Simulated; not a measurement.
# C₄H₈Si: a spread of methods and bases

How do the results and run time of C₄H₈Si respond when the settings are drawn wide?

Computed with an electronic-structure code, Gaussian basis. Level: the settings change from run to run.

## Step 1: The geometry

An earlier PBE0-D4 in a triple-zeta def2 set relaxation fixed the geometry.

SMILES `C=CC(=C)[SiH3]`, 13 atoms, charge 0, spin multiplicity 1.

Atoms are counted from 1 here; the program's logs count them from 0.

Bond lengths: C1–C2 1.332 Å, C1–H6 1.083 Å, C1–H7 1.086 Å, C2–C3 1.458 Å, C2–H8 1.090 Å, C3–C4 1.339 Å, C3–Si5 1.874 Å, C4–H9 1.084 Å, C4–H10 1.088 Å, Si5–H11 1.485 Å, Si5–H12 1.488 Å, Si5–H13 1.488 Å. Angles: C2–C1–H6 121.4°, C2–C1–H7 122.1°, H6–C1–H7 116.6°, C1–C2–C3 125.3°, C1–C2–H8 118.9°, C3–C2–H8 115.8°, C2–C3–C4 120.2°, C2–C3–Si5 120.9°, C4–C3–Si5 119.0°, C3–C4–H9 122.2°, C3–C4–H10 121.3°, H9–C4–H10 116.5°, C3–Si5–H11 108.1°, C3–Si5–H12 111.2°, C3–Si5–H13 111.2°, H11–Si5–H12 109.3°, H11–Si5–H13 109.3°, H12–Si5–H13 107.7°.

Geometry (Å):

```
C     0.55606   -0.17746   -1.95913
C    -0.51665   -0.06326   -1.17816
C    -0.49188    0.04298    0.27590
C    -1.63638    0.15289    0.96232
Si    1.13060    0.02957    1.21337
H     0.46442   -0.25240   -3.03571
H     1.56344   -0.20081   -1.55478
H    -1.50389   -0.04546   -1.63883
H    -1.65643    0.23373    2.04342
H    -2.59959    0.16531    0.45623
H     0.82825    0.14658    2.66304
H     1.88291   -1.23025    0.96798
H     1.99965    1.16378    0.79903
```

## Step 2: B2PLYP/cc-pVDZ

Input file in.yaml:

```yaml
crystal:
  periodic: [false, false, false]
  atoms:
    - {symbol: C, position_ang: [0.556059, -0.177460, -1.959128]}
    - {symbol: C, position_ang: [-0.516654, -0.063260, -1.178158]}
    - {symbol: C, position_ang: [-0.491876, 0.042976, 0.275904]}
    - {symbol: C, position_ang: [-1.636381, 0.152886, 0.962325]}
    - {symbol: Si, position_ang: [1.130596, 0.029567, 1.213374]}
    - {symbol: H, position_ang: [0.464418, -0.252398, -3.035708]}
    - {symbol: H, position_ang: [1.563444, -0.200810, -1.554775]}
    - {symbol: H, position_ang: [-1.503893, -0.045457, -1.638827]}
    - {symbol: H, position_ang: [-1.656428, 0.233734, 2.043418]}
    - {symbol: H, position_ang: [-2.599586, 0.165310, 0.456229]}
    - {symbol: H, position_ang: [0.828246, 0.146583, 2.663039]}
    - {symbol: H, position_ang: [1.882909, -1.230249, 0.967980]}
    - {symbol: H, position_ang: [1.999646, 1.163777, 0.799027]}
basis:
  gaussian: {orbitals: cc-pVDZ}
hamiltonian: {xc: {name: B2PLYP}}
output: {forces: true}
```

Run with:

```bash
$ dft run in.yaml --threads 4 --pin off --events-out ev --progress --plain --max-ram 10444MiB
```

Standard output, cut to the lines that bear on the results:

```text
Functional definition: B2PLYP
  name "B2PLYP"
  cite "Grimme, J. Chem. Phys. 124, 034108 (2006) doi:10.1063/1.2148954"
  cite "Becke, Phys. Rev. A 38, 3098 (1988) doi:10.1103/PhysRevA.38.3098"
  cite "Lee, Yang & Parr, Phys. Rev. B 37, 785 (1988) doi:10.1103/PhysRevB.37.785"
[...]
1053 factors; integrals over basis functions are off by at most 1.3e-3 eV
[...]
mean field -12140.51039775 eV, -446.1555279838 hartree, gradient 3.7e-6 eV, S^2 0.000000; 0 other end points of the search recorded, 0 dependent functions left out
9 core orbitals not correlated: weight in the atoms' cores, before any rotation towards them, 1.000 or more for the frozen orbitals, at most 0.000 for the correlated occupied ones
reference -12140.51057159 eV, -446.1555343723 hartree; 14, 14 occupied and 91, 91 virtual orbitals, 1053 factors
second order -21.46346198 eV of doubles, -0.00000000 eV of singles
[...]
Total energy: -12146.30570633 eV, -446.3685016458 hartree
Atom 0 at     0.556059    -0.177460    -1.959128 Å, force     0.477923    -0.052279    -0.362334 eV/Å
Atom 1 at    -0.516654    -0.063260    -1.178158 Å, force    -0.457400     0.036612     0.166303 eV/Å
Atom 2 at    -0.491876     0.042976     0.275904 Å, force     0.427247    -0.033546    -0.151978 eV/Å
Atom 3 at    -1.636381     0.152886     0.962325 Å, force    -0.517210     0.048074     0.294128 eV/Å
Atom 4 at     1.130596     0.029567     1.213374 Å, force     0.281792    -0.001276     0.177880 eV/Å
Atom 5 at     0.464418    -0.252398    -3.035708 Å, force    -0.027961    -0.021157    -0.310243 eV/Å
Atom 6 at     1.563444    -0.200810    -1.554775 Å, force     0.261951    -0.007242     0.083899 eV/Å
Atom 7 at    -1.503893    -0.045457    -1.638827 Å, force    -0.258530     0.004083    -0.126938 eV/Å
Atom 8 at    -1.656428     0.233734     2.043418 Å, force    -0.018405     0.022669     0.294854 eV/Å
Atom 9 at    -2.599586     0.165310     0.456229 Å, force    -0.270244     0.003994    -0.135799 eV/Å
Atom 10 at     0.828246     0.146583     2.663039 Å, force    -0.013513     0.008453     0.104243 eV/Å
Atom 11 at     1.882909    -1.230249     0.967980 Å, force     0.052986    -0.083936    -0.011048 eV/Å
Atom 12 at     1.999646     1.163777     0.799027 Å, force     0.061363     0.075552    -0.022969 eV/Å
Dipole moment:    -0.125267     0.001548    -0.064789 e Å
```

Run time: 3.6 s. Hardware: 4 threads of Arm Neoverse V2, shared host; peak memory 0.28 GiB.

Largest force 0.602 eV/Å, dipole 0.68 D.

## Step 3: PBE0/6-31G

Options: atoms shaken by 0.03 Å.

Input file in.yaml:

```yaml
crystal:
  periodic: [false, false, false]
  atoms:
    - {symbol: C, position_ang: [0.582796, -0.213587, -1.931630]}
    - {symbol: C, position_ang: [-0.474574, -0.066579, -1.145015]}
    - {symbol: C, position_ang: [-0.449734, 0.012843, 0.267471]}
    - {symbol: C, position_ang: [-1.608694, 0.168518, 0.999707]}
    - {symbol: Si, position_ang: [1.125090, 0.029003, 1.223124]}
    - {symbol: H, position_ang: [0.428318, -0.235689, -3.035191]}
    - {symbol: H, position_ang: [1.515156, -0.194641, -1.513705]}
    - {symbol: H, position_ang: [-1.516813, -0.035621, -1.628511]}
    - {symbol: H, position_ang: [-1.620835, 0.217319, 2.061282]}
    - {symbol: H, position_ang: [-2.599169, 0.179064, 0.461992]}
    - {symbol: H, position_ang: [0.854513, 0.163279, 2.648714]}
    - {symbol: H, position_ang: [1.941077, -1.215972, 0.978618]}
    - {symbol: H, position_ang: [1.991161, 1.169176, 0.780917]}
basis:
  gaussian: {orbitals: 6-31G}
hamiltonian: {xc: {name: PBE0}}
output: {forces: true}
```

Launched as before.

Standard output, cut to the lines that bear on the results:

```text
Functional definition: PBE0
  name "PBE0"
  cite "Adamo & Barone, J. Chem. Phys. 110, 6158 (1999) doi:10.1063/1.478522"
  cite "Perdew, Burke & Ernzerhof, Phys. Rev. Lett. 77, 3865 (1996) doi:10.1103/PhysRevLett.77.3865"
  parent pbe
[...]
904 factors; integrals over basis functions are off by at most 2.6e-4 eV
[...]
mean field -12143.27531738 eV, -446.2571369062 hartree, gradient 1.8e-5 eV, S^2 0.000000; 0 other end points of the search recorded, 0 dependent functions left out
[...]
reference -12143.27534086 eV, -446.2571377690 hartree; 23, 23 occupied and 42, 42 virtual orbitals, 904 factors
Total energy: -12143.27534086 eV, -446.2571377690 hartree
Atom 0 at     0.582796    -0.213587    -1.931630 Å, force    -2.175288     0.331152    -2.487201 eV/Å
Atom 1 at    -0.474574    -0.066579    -1.145015 Å, force    -2.600068    -0.238570    -1.683371 eV/Å
[...]
Atom 3 at    -1.608694     0.168518     0.999707 Å, force     0.079172    -0.493656    -2.448197 eV/Å
Atom 4 at     1.125090     0.029003     1.223124 Å, force     1.445081    -0.225131    -0.237274 eV/Å
Atom 5 at     0.428318    -0.235689    -3.035191 Å, force     0.541207    -0.120684     0.999905 eV/Å
Atom 6 at     1.515156    -0.194641    -1.513705 Å, force     2.763974    -0.179930     0.632326 eV/Å
Atom 7 at    -1.516813    -0.035621    -1.628511 Å, force     1.477862    -0.024964     0.720168 eV/Å
Atom 8 at    -1.620835     0.217319     2.061282 Å, force    -0.048069     0.121092     0.819788 eV/Å
Atom 9 at    -2.599169     0.179064     0.461992 Å, force     0.973958     0.071605     0.677835 eV/Å
Atom 10 at     0.854513     0.163279     2.648714 Å, force    -0.193782     0.053929     0.799743 eV/Å
Atom 11 at     1.941077    -1.215972     0.978618 Å, force    -0.031746    -0.010980     0.058836 eV/Å
Atom 12 at     1.991161     1.169176     0.780917 Å, force     0.094773     0.141627    -0.002272 eV/Å
Dipole moment:    -0.152443     0.015510    -0.034174 e Å
```

Wall time 0.9 s (4 threads of Arm Neoverse V2, shared host).

Largest force 3.321 eV/Å, dipole 0.75 D.

## Step 4: r2SCANh/pcseg-2

This run has coordinates scaled by 1.12, D3(BJ) dispersion.

Input file in.yaml:

```yaml
crystal:
  periodic: [false, false, false]
  atoms:
    - {symbol: C, position_ang: [0.622786, -0.198755, -2.194224]}
    - {symbol: C, position_ang: [-0.578652, -0.070851, -1.319537]}
    - {symbol: C, position_ang: [-0.550902, 0.048133, 0.309012]}
    - {symbol: C, position_ang: [-1.832746, 0.171232, 1.077803]}
    - {symbol: Si, position_ang: [1.266267, 0.033115, 1.358979]}
    - {symbol: H, position_ang: [0.520149, -0.282685, -3.399993]}
    - {symbol: H, position_ang: [1.751057, -0.224907, -1.741348]}
    - {symbol: H, position_ang: [-1.684360, -0.050912, -1.835486]}
    - {symbol: H, position_ang: [-1.855199, 0.261782, 2.288629]}
    - {symbol: H, position_ang: [-2.911536, 0.185147, 0.510976]}
    - {symbol: H, position_ang: [0.927635, 0.164173, 2.982604]}
    - {symbol: H, position_ang: [2.108858, -1.377879, 1.084137]}
    - {symbol: H, position_ang: [2.239603, 1.303430, 0.894911]}
basis:
  gaussian: {orbitals: pcseg-2}
hamiltonian: {xc: {name: r2SCANh}, dispersion: d3bj}
output: {forces: true}
```

Same command.

Standard output, cut to the lines that bear on the results:

```text
Warning: the engine holds no damping parameters fitted to this dispersion correction and functional, so the run takes those fitted to r2scanh beside the three-body term, which d3bj leaves out (hamiltonian.dispersion, under Limitations)
Functional definition: r2SCANh
  name "r2SCANh"
  cite "Bursch, Neugebauer, Ehlert & Grimme, J. Chem. Phys. 156, 134105 (2022) doi:10.1063/5.0086040"
  cite "Furness, Kaplan, Ning, Perdew & Sun, J. Phys. Chem. Lett. 11, 8208 (2020) doi:10.1021/acs.jpclett.0c02405"
  cite "Furness, Kaplan, Ning, Perdew & Sun, J. Phys. Chem. Lett. 11, 9248 (2020) doi:10.1021/acs.jpclett.0c03077"
  parent r2scan
[...]
1314 factors; their error is unknown
[...]
mean field -12148.93639992 eV, -446.4651778523 hartree, gradient 3.9e-5 eV, S^2 0.000000; 0 other end points of the search recorded, 0 dependent functions left out
[...]
reference -12148.93641832 eV, -446.4651785285 hartree; 23, 23 occupied and 243, 243 virtual orbitals, 1314 factors
[...]
Atom 2 at    -0.550902     0.048133     0.309012 Å, force    -2.788595     0.182423     0.498020 eV/Å
Atom 3 at    -1.832746     0.171232     1.077803 Å, force     2.253874    -0.232347    -1.562862 eV/Å
Atom 4 at     1.266267     0.033115     1.358979 Å, force    -0.326780     0.003864    -0.180912 eV/Å
Atom 5 at     0.520149    -0.282685    -3.399993 Å, force     0.140711     0.241728     3.359889 eV/Å
Atom 6 at     1.751057    -0.224907    -1.741348 Å, force    -3.136943     0.082714    -1.127572 eV/Å
Atom 7 at    -1.684360    -0.050912    -1.835486 Å, force     3.001900    -0.053654     1.407753 eV/Å
Atom 8 at    -1.855199     0.261782     2.288629 Å, force     0.219537    -0.258355    -3.346612 eV/Å
Atom 9 at    -2.911536     0.185147     0.510976 Å, force     2.975936    -0.046981     1.449141 eV/Å
Atom 10 at     0.927635     0.164173     2.982604 Å, force     0.417750    -0.178890    -2.250504 eV/Å
Atom 11 at     2.108858    -1.377879     1.084137 Å, force    -1.197854     1.924181     0.352585 eV/Å
Atom 12 at     2.239603     1.303430     0.894911 Å, force    -1.375659    -1.731102     0.610538 eV/Å
Dipole moment:    -0.087537     0.002297    -0.029033 e Å
```

Wall time 4.8 s (4 threads of Arm Neoverse V2, shared host); peak memory 0.72 GiB.

Largest force 3.372 eV/Å, dipole 0.44 D.

## Step 5: CAM-B3LYP/ANO-RCC-VTZP

Options: a point charge of 1.00 e beside it, D4 dispersion.

Input file in.yaml:

```yaml
crystal:
  periodic: [false, false, false]
  atoms:
    - {symbol: C, position_ang: [0.556059, -0.177460, -1.959128]}
    - {symbol: C, position_ang: [-0.516654, -0.063260, -1.178158]}
    - {symbol: C, position_ang: [-0.491876, 0.042976, 0.275904]}
    - {symbol: C, position_ang: [-1.636381, 0.152886, 0.962325]}
    - {symbol: Si, position_ang: [1.130596, 0.029567, 1.213374]}
    - {symbol: H, position_ang: [0.464418, -0.252398, -3.035708]}
    - {symbol: H, position_ang: [1.563444, -0.200810, -1.554775]}
    - {symbol: H, position_ang: [-1.503893, -0.045457, -1.638827]}
    - {symbol: H, position_ang: [-1.656428, 0.233734, 2.043418]}
    - {symbol: H, position_ang: [-2.599586, 0.165310, 0.456229]}
    - {symbol: H, position_ang: [0.828246, 0.146583, 2.663039]}
    - {symbol: H, position_ang: [1.882909, -1.230249, 0.967980]}
    - {symbol: H, position_ang: [1.999646, 1.163777, 0.799027]}
basis:
  gaussian: {orbitals: ANO-RCC-VTZP, point_charges: [{charge: 1.00, position_ang: [4.910, 0.386, 0.106]}]}
hamiltonian: {xc: {name: CAM-B3LYP}, dispersion: d4}
```

Launched as before.

Standard output, cut to the lines that bear on the results:

```text
Functional definition: CAM-B3LYP
  name "CAM-B3LYP"
  cite "Yanai, Tew & Handy, Chem. Phys. Lett. 393, 51 (2004) doi:10.1016/j.cplett.2004.06.011"
  cite "Iikura, Tsuneda, Yanai & Hirao, J. Chem. Phys. 115, 3540 (2001) doi:10.1063/1.1383587"
  cite "Becke, Phys. Rev. A 38, 3098 (1988) doi:10.1103/PhysRevA.38.3098"
  cite "Lee, Yang & Parr, Phys. Rev. B 37, 785 (1988) doi:10.1103/PhysRevB.37.785"
  cite "Vosko, Wilk & Nusair, Can. J. Phys. 58, 1200 (1980) doi:10.1139/p80-159"
[...]
  # Exact exchange under (alpha + beta erf(omega r))/r, Becke's under what is left of 1/r.
[...]
1664 factors; their error is unknown
560 factors; integrals over basis functions are off by at most 1.2e-5 eV
[...]
mean field -12172.99690697 eV, -447.3493851776 hartree, gradient 2.2e-5 eV, S^2 0.000000; 0 other end points of the search recorded, 0 dependent functions left out
reference -12172.99706959 eV, -447.3493911535 hartree; 23, 23 occupied and 243, 243 virtual orbitals, 1664 factors
Total energy: -12173.24957474 eV, -447.3586705467 hartree
Relativity: scalar
```

It took 7 s on 4 threads of Arm Neoverse V2, shared host; peak memory 0.95 GiB.

## Step 6: PBE0-DH/aug-pcseg-2

Set apart from the defaults: charge +1, multiplicity 2.

in.yaml, as its differences from that of step 5:

```diff
@@ -17,3 +17,6 @@
 basis:
-  gaussian: {orbitals: ANO-RCC-VTZP, point_charges: [{charge: 1.00, position_ang: [4.910, 0.386, 0.106]}]}
-hamiltonian: {xc: {name: CAM-B3LYP}, dispersion: d4}
+  gaussian: {orbitals: aug-pcseg-2}
+total_charge: 1
+magnetization: {spin_polarized: true, initial_magnetization: 1}
+hamiltonian: {xc: {name: PBE0-DH}}
+output: {forces: true}
```

The command is unchanged.

Standard output, cut to the lines that bear on the results:

```text
Functional definition: PBE0-DH
  name "PBE0-DH"
  cite "Brémond & Adamo, J. Chem. Phys. 135, 024106 (2011) doi:10.1063/1.3604569"
  cite "Perdew, Burke & Ernzerhof, Phys. Rev. Lett. 77, 3865 (1996) doi:10.1103/PhysRevLett.77.3865"
[...]
2528 factors; integrals over basis functions are off by at most 1.1e-3 eV
[...]
mean field -12135.45237188 eV, -445.9696489616 hartree, gradient 7.7e-6 eV, S^2 0.802397; 2 other end points of the search recorded, 0 dependent functions left out
9 core orbitals not correlated: weight in the atoms' cores, before any rotation towards them, 1.000 or more for the frozen orbitals, at most 0.000 for the correlated occupied ones
reference -12135.45239917 eV, -445.9696499643 hartree; 14, 13 occupied and 395, 396 virtual orbitals, 2528 factors
second order -24.13188140 eV of doubles, -0.00000000 eV of singles
[...]
Atom 3 at    -1.636381     0.152886     0.962325 Å, force    -2.344650     0.173712     0.709279 eV/Å
Atom 4 at     1.130596     0.029567     1.213374 Å, force     1.343784    -0.001141     0.931358 eV/Å
Atom 5 at     0.464418    -0.252398    -3.035708 Å, force    -0.017969     0.010099     0.114701 eV/Å
Atom 6 at     1.563444    -0.200810    -1.554775 Å, force    -0.119169     0.001659    -0.062256 eV/Å
Atom 7 at    -1.503893    -0.045457    -1.638827 Å, force     0.166824    -0.007855     0.023668 eV/Å
Atom 8 at    -1.656428     0.233734     2.043418 Å, force     0.032653    -0.010584    -0.119598 eV/Å
Atom 9 at    -2.599586     0.165310     0.456229 Å, force     0.084940     0.003152     0.103928 eV/Å
Atom 10 at     0.828246     0.146583     2.663039 Å, force    -0.170309    -0.010520    -0.269229 eV/Å
Atom 11 at     1.882909    -1.230249     0.967980 Å, force    -0.296622     0.092860    -0.139310 eV/Å
Atom 12 at     1.999646     1.163777     0.799027 Å, force    -0.305497    -0.082181    -0.126979 eV/Å
Dipole moment:    -0.477698    -0.011184    -0.480568 e Å
```

Wall time 1.8 min (4 threads of Arm Neoverse V2, shared host); peak memory 3.1 GiB.

Largest force 3.921 eV/Å, ⟨S²⟩ 0.802.

## Step 7: PBEsol/6-31++G**

This run has coordinates scaled by 1.05, relativity set to none, high accuracy.

Input file in.yaml:

```yaml
crystal:
  periodic: [false, false, false]
  atoms:
    - {symbol: C, position_ang: [0.583862, -0.186333, -2.057085]}
    - {symbol: C, position_ang: [-0.542487, -0.066423, -1.237066]}
    - {symbol: C, position_ang: [-0.516470, 0.045125, 0.289699]}
    - {symbol: C, position_ang: [-1.718200, 0.160530, 1.010441]}
    - {symbol: Si, position_ang: [1.187126, 0.031045, 1.274043]}
    - {symbol: H, position_ang: [0.487639, -0.265017, -3.187493]}
    - {symbol: H, position_ang: [1.641616, -0.210850, -1.632514]}
    - {symbol: H, position_ang: [-1.579088, -0.047730, -1.720768]}
    - {symbol: H, position_ang: [-1.739249, 0.245420, 2.145589]}
    - {symbol: H, position_ang: [-2.729565, 0.173575, 0.479040]}
    - {symbol: H, position_ang: [0.869658, 0.153912, 2.796191]}
    - {symbol: H, position_ang: [1.977054, -1.291761, 1.016379]}
    - {symbol: H, position_ang: [2.099628, 1.221966, 0.838979]}
basis:
  gaussian: {orbitals: "6-31++G**"}
hamiltonian: {xc: {name: PBEsol}, pseudopotentials: {relativity: none}}
accuracy: high
```

The command is unchanged.

Standard output:

```text
Functional definition: PBEsol
  name "PBEsol"
  cite "Perdew et al., Phys. Rev. Lett. 100, 136406 (2008) doi:10.1103/PhysRevLett.100.136406"
  cite "Perdew, Burke & Ernzerhof, Phys. Rev. Lett. 77, 3865 (1996) doi:10.1103/PhysRevLett.77.3865"
  parent pbesol
  exchange = pbesol_x
  correlation = pbesol_c
3222 factors; integrals over basis functions are off by at most 3.9e-9 eV
mean field evaluation 1: about -12097.7154 eV, gradient 6.7e1 eV
mean field evaluation 2: about -12066.2318 eV, gradient 1.2e2 eV
mean field evaluation 4: about -12109.1370 eV, gradient 2.3e1 eV
mean field evaluation 8: about -12110.4765 eV, gradient 2.4e-1 eV
mean field evaluation 16: about -12110.4748 eV, gradient 3.9e-5 eV
mean field -12110.47478553 eV, -445.0517395935 hartree, gradient 7.9e-8 eV, S^2 0.000000; 0 other end points of the search recorded, 0 dependent functions left out
reference -12110.47479263 eV, -445.0517398546 hartree; 23, 23 occupied and 124, 124 virtual orbitals, 3222 factors
Total energy: -12110.47479263 eV, -445.0517398546 hartree
```

It took 4.4 s on 4 threads of Arm Neoverse V2, shared host; peak memory 0.58 GiB.

## Step 8: HF/6-31G*

Options: multiplicity 3.

Input file in.yaml:

```yaml
crystal:
  periodic: [false, false, false]
  atoms:
    - {symbol: C, position_ang: [0.556059, -0.177460, -1.959128]}
    - {symbol: C, position_ang: [-0.516654, -0.063260, -1.178158]}
    - {symbol: C, position_ang: [-0.491876, 0.042976, 0.275904]}
    - {symbol: C, position_ang: [-1.636381, 0.152886, 0.962325]}
    - {symbol: Si, position_ang: [1.130596, 0.029567, 1.213374]}
    - {symbol: H, position_ang: [0.464418, -0.252398, -3.035708]}
    - {symbol: H, position_ang: [1.563444, -0.200810, -1.554775]}
    - {symbol: H, position_ang: [-1.503893, -0.045457, -1.638827]}
    - {symbol: H, position_ang: [-1.656428, 0.233734, 2.043418]}
    - {symbol: H, position_ang: [-2.599586, 0.165310, 0.456229]}
    - {symbol: H, position_ang: [0.828246, 0.146583, 2.663039]}
    - {symbol: H, position_ang: [1.882909, -1.230249, 0.967980]}
    - {symbol: H, position_ang: [1.999646, 1.163777, 0.799027]}
basis:
  gaussian: {orbitals: "6-31G*"}
magnetization: {spin_polarized: true, initial_magnetization: 2}
hamiltonian: {xc: {name: HF}}
output: {forces: true}
```

The command is unchanged.

Standard output, cut to the lines that bear on the results:

```text
Functional definition: HF
  name "HF"
  cite "Fock, Z. Phys. 61, 126 (1930) doi:10.1007/BF01340294"
  parent pbe
[...]
997 factors; integrals over basis functions are off by at most 9.3e-4 eV
[...]
mean field -12106.30398244 eV, -444.8984654072 hartree, gradient 4.3e-5 eV, S^2 2.172352; 0 other end points of the search recorded, 0 dependent functions left out
[...]
reference -12106.30398244 eV, -444.8984654072 hartree; 24, 22 occupied and 71, 73 virtual orbitals, 997 factors
Total energy: -12106.30398244 eV, -444.8984654072 hartree
Atom 0 at     0.556059    -0.177460    -1.959128 Å, force     2.587573    -0.284936    -2.017884 eV/Å
Atom 1 at    -0.516654    -0.063260    -1.178158 Å, force    -2.479188     0.426926     4.019676 eV/Å
Atom 2 at    -0.491876     0.042976     0.275904 Å, force     7.947214    -0.915357    -6.814287 eV/Å
Atom 3 at    -1.636381     0.152886     0.962325 Å, force    -8.622374     0.802328     4.806895 eV/Å
Atom 4 at     1.130596     0.029567     1.213374 Å, force     0.336150    -0.027881    -0.135524 eV/Å
Atom 5 at     0.464418    -0.252398    -3.035708 Å, force     0.082442     0.019911     0.321672 eV/Å
Atom 6 at     1.563444    -0.200810    -1.554775 Å, force    -0.337133    -0.000591    -0.249848 eV/Å
Atom 7 at    -1.503893    -0.045457    -1.638827 Å, force     0.329573    -0.009822     0.113348 eV/Å
Atom 8 at    -1.656428     0.233734     2.043418 Å, force    -0.136093    -0.023167    -0.406041 eV/Å
Atom 9 at    -2.599586     0.165310     0.456229 Å, force     0.303640     0.007685     0.314876 eV/Å
Atom 10 at     0.828246     0.146583     2.663039 Å, force     0.073897    -0.016200    -0.181565 eV/Å
Atom 11 at     1.882909    -1.230249     0.967980 Å, force    -0.035461     0.170492     0.102812 eV/Å
Atom 12 at     1.999646     1.163777     0.799027 Å, force    -0.050241    -0.149388     0.125871 eV/Å
Dipole moment:    -0.108658    -0.002080    -0.102213 e Å
```

Run time: 0.9 s. Hardware: 4 threads of Arm Neoverse V2, shared host.

Largest force 10.509 eV/Å, dipole 0.72 D, ⟨S²⟩ 2.172. The spin excess of 0.17 shows a contaminated determinant.

(Part 1 of 2 ends here.)
